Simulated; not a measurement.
# Ti(NH2)Cl3 (Cl₃H₂NTi): a spread of methods and bases

How do the results and run time of Ti(NH2)Cl3 (Cl₃H₂NTi) respond when the settings are drawn wide?

Computed with an electronic-structure code, Gaussian basis. Level: the settings change from run to run.

**1. The molecule**

The geometry comes from an earlier relaxation with r2SCAN-D4/def2-SVP; it is a stationary point, not always the lowest conformer.

7 atoms, charge 0, spin multiplicity 1.

Atoms are counted from 1 here; the program's logs count them from 0.

Bond lengths: Ti1–N2 1.835 Å, Ti1–Cl5 2.185 Å, Ti1–Cl6 2.187 Å, Ti1–Cl7 2.197 Å, N2–H3 1.020 Å, N2–H4 1.021 Å. Angles: N2–Ti1–Cl5 106.5°, N2–Ti1–Cl6 106.9°, N2–Ti1–Cl7 108.8°, Cl5–Ti1–Cl6 114.5°, Cl5–Ti1–Cl7 110.4°, Cl6–Ti1–Cl7 109.4°, Ti1–N2–H3 124.4°, Ti1–N2–H4 124.2°, H3–N2–H4 111.3°.

**2. wB97M-V/cc-pVDZ**

Options: unrestricted orbitals, relativity set to none.

File in.yaml:

```yaml
crystal:
  periodic: [false, false, false]
  atoms:
    - {symbol: Ti, position_ang: [0.008503, 0.011311, -0.669644]}
    - {symbol: N, position_ang: [0.016542, 0.025382, 1.165063]}
    - {symbol: H, position_ang: [0.771672, -0.346563, 1.741640]}
    - {symbol: H, position_ang: [-0.761906, 0.351605, 1.739127]}
    - {symbol: Cl, position_ang: [2.099818, -0.031070, -1.300352]}
    - {symbol: Cl, position_ang: [-1.099385, 1.783123, -1.314995]}
    - {symbol: Cl, position_ang: [-1.035244, -1.793788, -1.360849]}
basis:
  gaussian: {orbitals: cc-pVDZ}
magnetization: {spin_polarized: true, initial_magnetization: 0}
hamiltonian: {xc: {name: wB97M-V}, pseudopotentials: {relativity: none}}
scf: {omitted_lower_state_checks: [starts]}
output: {forces: true}
```

Started as:

```console
> dft run in.yaml --threads 4 --pin off --events-out ev --progress --plain --max-ram 3916MiB
```

Standard output (excerpt; [...] marks lines left out):

```text
Functional definition: wB97M-V
  name "wB97M-V"
  cite "Mardirossian & Head-Gordon, J. Chem. Phys. 144, 214110 (2016) doi:10.1063/1.4952647"
  cite "Becke, J. Chem. Phys. 107, 8554 (1997) doi:10.1063/1.475007"
  cite "Vydrov & Van Voorhis, J. Chem. Phys. 133, 244103 (2010) doi:10.1063/1.3521275"
  # Of w^i u^j: cxij and so on, Table III.
[...]
  gx(w, u) = 1 - cx + cx01*u + cx10*w
  gss(w, u) = css00 + css04*u^4 + css10*w + css20*w^2 + css43*w^4*u^3
  gos(w, u) = cos00 + cos10*w + (cos20 + cos21*u)*w^2 + (cos60 + cos61*u)*w^6
[...]
      + integral(e_c_pw_mod_opposite_spin*gos(b97_w_opposite, b97_u_opposite)) + vv10(b, c)
[...]
1275 factors; integrals over basis functions are off by at most 1.0e-3 eV
304 factors; integrals over basis functions are off by at most 2.1e-5 eV
[...]
mean field -62209.24918112 eV, -2286.1477404625 hartree, gradient 3.0e-5 eV, S^2 0.000000; 0 other end points of the search recorded, 0 dependent functions left out
[...]
reference -62209.24927656 eV, -2286.1477439700 hartree; 41, 41 occupied and 80, 80 virtual orbitals, 1275 factors
Total energy: -62209.24927656 eV, -2286.1477439700 hartree
Atom 0 at     0.008503     0.011311    -0.669644 Å, force     0.022965     0.028506     0.407889 eV/Å
Atom 1 at     0.016542     0.025382     1.165063 Å, force    -0.001229     0.015222    -0.381419 eV/Å
Atom 2 at     0.771672    -0.346563     1.741640 Å, force     0.008101    -0.008969    -0.011024 eV/Å
Atom 3 at    -0.761906     0.351605     1.739127 Å, force    -0.002974    -0.001971    -0.015971 eV/Å
Atom 4 at     2.099818    -0.031070    -1.300352 Å, force    -0.057705    -0.005370     0.008330 eV/Å
Atom 5 at    -1.099385     1.783123    -1.314995 Å, force     0.020167    -0.043643     0.004197 eV/Å
Atom 6 at    -1.035244    -1.793788    -1.360849 Å, force     0.010675     0.016226    -0.012002 eV/Å
Dipole moment:     0.036866     0.038268     0.680938 e Å
Checks for a lower state left out: starts
```

It took 20 s on 4 threads of Arm Neoverse V2, shared host; peak memory 0.83 GiB.

Largest force 0.410 eV/Å, dipole 3.28 D, ⟨S²⟩ 0.000.

**3. rPW86-PBE/aug-cc-pVDZ**

Options: multiplicity 3, a point charge of 1.00 e beside it.

Edit in.yaml of step 2 so:

```diff
@@ -11,5 +11,5 @@
 basis:
-  gaussian: {orbitals: cc-pVDZ}
-magnetization: {spin_polarized: true, initial_magnetization: 0}
-hamiltonian: {xc: {name: wB97M-V}, pseudopotentials: {relativity: none}}
+  gaussian: {orbitals: aug-cc-pVDZ, point_charges: [{charge: 1.00, position_ang: [6.806, 0.172, -0.635]}]}
+magnetization: {spin_polarized: true, initial_magnetization: 2}
+hamiltonian: {xc: {name: rPW86-PBE}}
 scf: {omitted_lower_state_checks: [starts]}
```

The command is unchanged.

Standard output (excerpt; [...] marks lines left out):

```text
Functional definition: rPW86-PBE
  name "rPW86-PBE"
  cite "Murray, Lee & Langreth, J. Chem. Theory Comput. 5, 2754 (2009) doi:10.1021/ct900365q"
  cite "Perdew, Burke & Ernzerhof, Phys. Rev. Lett. 77, 3865 (1996) doi:10.1103/PhysRevLett.77.3865"
  parent pbe
[...]
1875 factors; their error is unknown
[...]
mean field -62260.03889789 eV, -2288.0142281272 hartree, gradient 1.3e-5 eV, S^2 2.004562; 0 other end points of the search recorded, 0 dependent functions left out
[...]
reference -62260.03910142 eV, -2288.0142356069 hartree; 42, 40 occupied and 139, 141 virtual orbitals, 1875 factors
Total energy: -62260.03910142 eV, -2288.0142356069 hartree
Atom 0 at     0.008503     0.011311    -0.669644 Å, force    -0.474765    -0.265627    -3.225024 eV/Å
Atom 1 at     0.016542     0.025382     1.165063 Å, force    -0.105956    -0.060677     2.949139 eV/Å
Atom 2 at     0.771672    -0.346563     1.741640 Å, force     0.218820    -0.061734     0.568867 eV/Å
Atom 3 at    -0.761906     0.351605     1.739127 Å, force    -0.223697     0.061856     0.536241 eV/Å
Atom 4 at     2.099818    -0.031070    -1.300352 Å, force     2.003731     0.087579    -0.367637 eV/Å
Atom 5 at    -1.099385     1.783123    -1.314995 Å, force    -0.650120     1.388756    -0.290826 eV/Å
Atom 6 at    -1.035244    -1.793788    -1.360849 Å, force    -0.641907    -1.149633    -0.121431 eV/Å
Dipole moment:    -0.560994    -0.073569     0.881737 e Å
Checks for a lower state left out: starts
```

Wall time 21 s (4 threads of Arm Neoverse V2, shared host); peak memory 0.6 GiB.

Largest force 3.271 eV/Å, dipole 5.03 D, ⟨S²⟩ 2.005.

**4. SVWN5/6-31G**

This run has the search for lower states set to full.

Edit in.yaml of step 3 so:

```diff
@@ -11,6 +11,4 @@
 basis:
-  gaussian: {orbitals: aug-cc-pVDZ, point_charges: [{charge: 1.00, position_ang: [6.806, 0.172, -0.635]}]}
-magnetization: {spin_polarized: true, initial_magnetization: 2}
-hamiltonian: {xc: {name: rPW86-PBE}}
-scf: {omitted_lower_state_checks: [starts]}
-output: {forces: true}
+  gaussian: {orbitals: 6-31G}
+hamiltonian: {xc: {name: SVWN5}}
+scf: {lower_state_search: full}
```

The command is unchanged.

Standard output (excerpt; [...] marks lines left out):

```text
Functional definition: SVWN5
  name "SVWN5"
  cite "Dirac, Proc. Camb. Phil. Soc. 26, 376 (1930) doi:10.1017/S0305004100016108"
  cite "Slater, Phys. Rev. 81, 385 (1951) doi:10.1103/PhysRev.81.385"
  cite "Vosko, Wilk & Nusair, Can. J. Phys. 58, 1200 (1980) doi:10.1139/p80-159"
[...]
1020 factors; integrals over basis functions are off by at most 2.6e-4 eV
[...]
mean field -62020.13703678 eV, -2279.1979973430 hartree, gradient 2.2e-5 eV, S^2 0.000000; 5 other end points of the search recorded, 0 dependent functions left out
reference -62020.13710819 eV, -2279.1979999673 hartree; 41, 41 occupied and 40, 40 virtual orbitals, 1020 factors
Total energy: -62020.13710819 eV, -2279.1979999673 hartree
```

It took 2.4 s on 4 threads of Arm Neoverse V2, shared host.

**5. RPBE/cc-pVDZ**

Options: charge +1, multiplicity 2, atoms shaken by 0.15 Å, the search for lower states set to full.

File in.yaml:

```yaml
crystal:
  periodic: [false, false, false]
  atoms:
    - {symbol: Ti, position_ang: [0.348687, 0.009523, -0.832948]}
    - {symbol: N, position_ang: [-0.023259, 0.108519, 1.261385]}
    - {symbol: H, position_ang: [0.791521, -0.353986, 1.732154]}
    - {symbol: H, position_ang: [-0.887849, 0.453721, 1.468478]}
    - {symbol: Cl, position_ang: [2.040556, -0.136157, -1.354617]}
    - {symbol: Cl, position_ang: [-1.200036, 2.025577, -1.199661]}
    - {symbol: Cl, position_ang: [-0.946480, -1.916745, -1.147109]}
basis:
  gaussian: {orbitals: cc-pVDZ}
total_charge: 1
magnetization: {spin_polarized: true, initial_magnetization: 1}
hamiltonian: {xc: {name: RPBE}}
scf: {lower_state_search: full}
output: {forces: true}
```

The command is unchanged.

Standard output (excerpt; [...] marks lines left out):

```text
Functional definition: RPBE
  name "RPBE"
  cite "Hammer, Hansen & Nørskov, Phys. Rev. B 59, 7413 (1999) doi:10.1103/PhysRevB.59.7413"
  cite "Perdew, Burke & Ernzerhof, Phys. Rev. Lett. 77, 3865 (1996) doi:10.1103/PhysRevLett.77.3865"
[...]
1571 factors; their error is unknown
[...]
mean field -62195.15144204 eV, -2285.6296581070 hartree, gradient 1.5e-5 eV, S^2 0.772750; 17 other end points of the search recorded, 0 dependent functions left out
[...]
reference -62195.15152366 eV, -2285.6296611065 hartree; 41, 40 occupied and 80, 81 virtual orbitals, 1571 factors
Total energy: -62195.15152366 eV, -2285.6296611065 hartree
Atom 0 at     0.348687     0.009523    -0.832948 Å, force   -18.369136     1.825859     4.964970 eV/Å
Atom 1 at    -0.023259     0.108519     1.261385 Å, force     5.588598    -2.058190    -4.150547 eV/Å
Atom 2 at     0.791521    -0.353986     1.732154 Å, force    -1.374724     0.653929     1.118904 eV/Å
Atom 3 at    -0.887849     0.453721     1.468478 Å, force    -3.535264     1.150148     2.141286 eV/Å
Atom 4 at     2.040556    -0.136157    -1.354617 Å, force    14.936909    -1.230732    -4.458481 eV/Å
Atom 5 at    -1.200036     2.025577    -1.199661 Å, force     1.625735    -1.653385     0.204519 eV/Å
Atom 6 at    -0.946480    -1.916745    -1.147109 Å, force     1.127882     1.312371     0.179349 eV/Å
Dipole moment:     0.707789    -0.141417     0.711829 e Å
```

It took 23 s on 4 threads of Arm Neoverse V2, shared host.

Largest force 19.116 eV/Å, ⟨S²⟩ 0.773.

**6. All runs side by side**

```csv
level,charge,multiplicity,geometry,functions,energy (eV),time
wB97M-V/cc-pVDZ,0,1,relaxed,121,-62209.249,20 s
rPW86-PBE/aug-cc-pVDZ,0,3,"relaxed, point charge",181,-62260.039,21 s
SVWN5/6-31G,0,1,relaxed,81,-62020.137,2.4 s
RPBE/cc-pVDZ,1,2,shaken,121,-62195.152,23 s
```

**7. Summary of results**

```
                                         quantity               value
                                             runs                   4
                                         quickest  SVWN5/6-31G, 2.4 s
                                          slowest  RPBE/cc-pVDZ, 23 s
spread of total energies, same state and geometry            189.1 eV
```

RPBE/cc-pVDZ took 10 times as long as SVWN5/6-31G. The jobs differ in tasks and options as well as level. The totals spread over 189 eV; they can't be compared across methods or bases. At the r2SCAN-D4/def2-SVP geometry and in the same state, the sound runs without point charges leave forces up to 0.41 eV/Å (wB97M-V/cc-pVDZ).
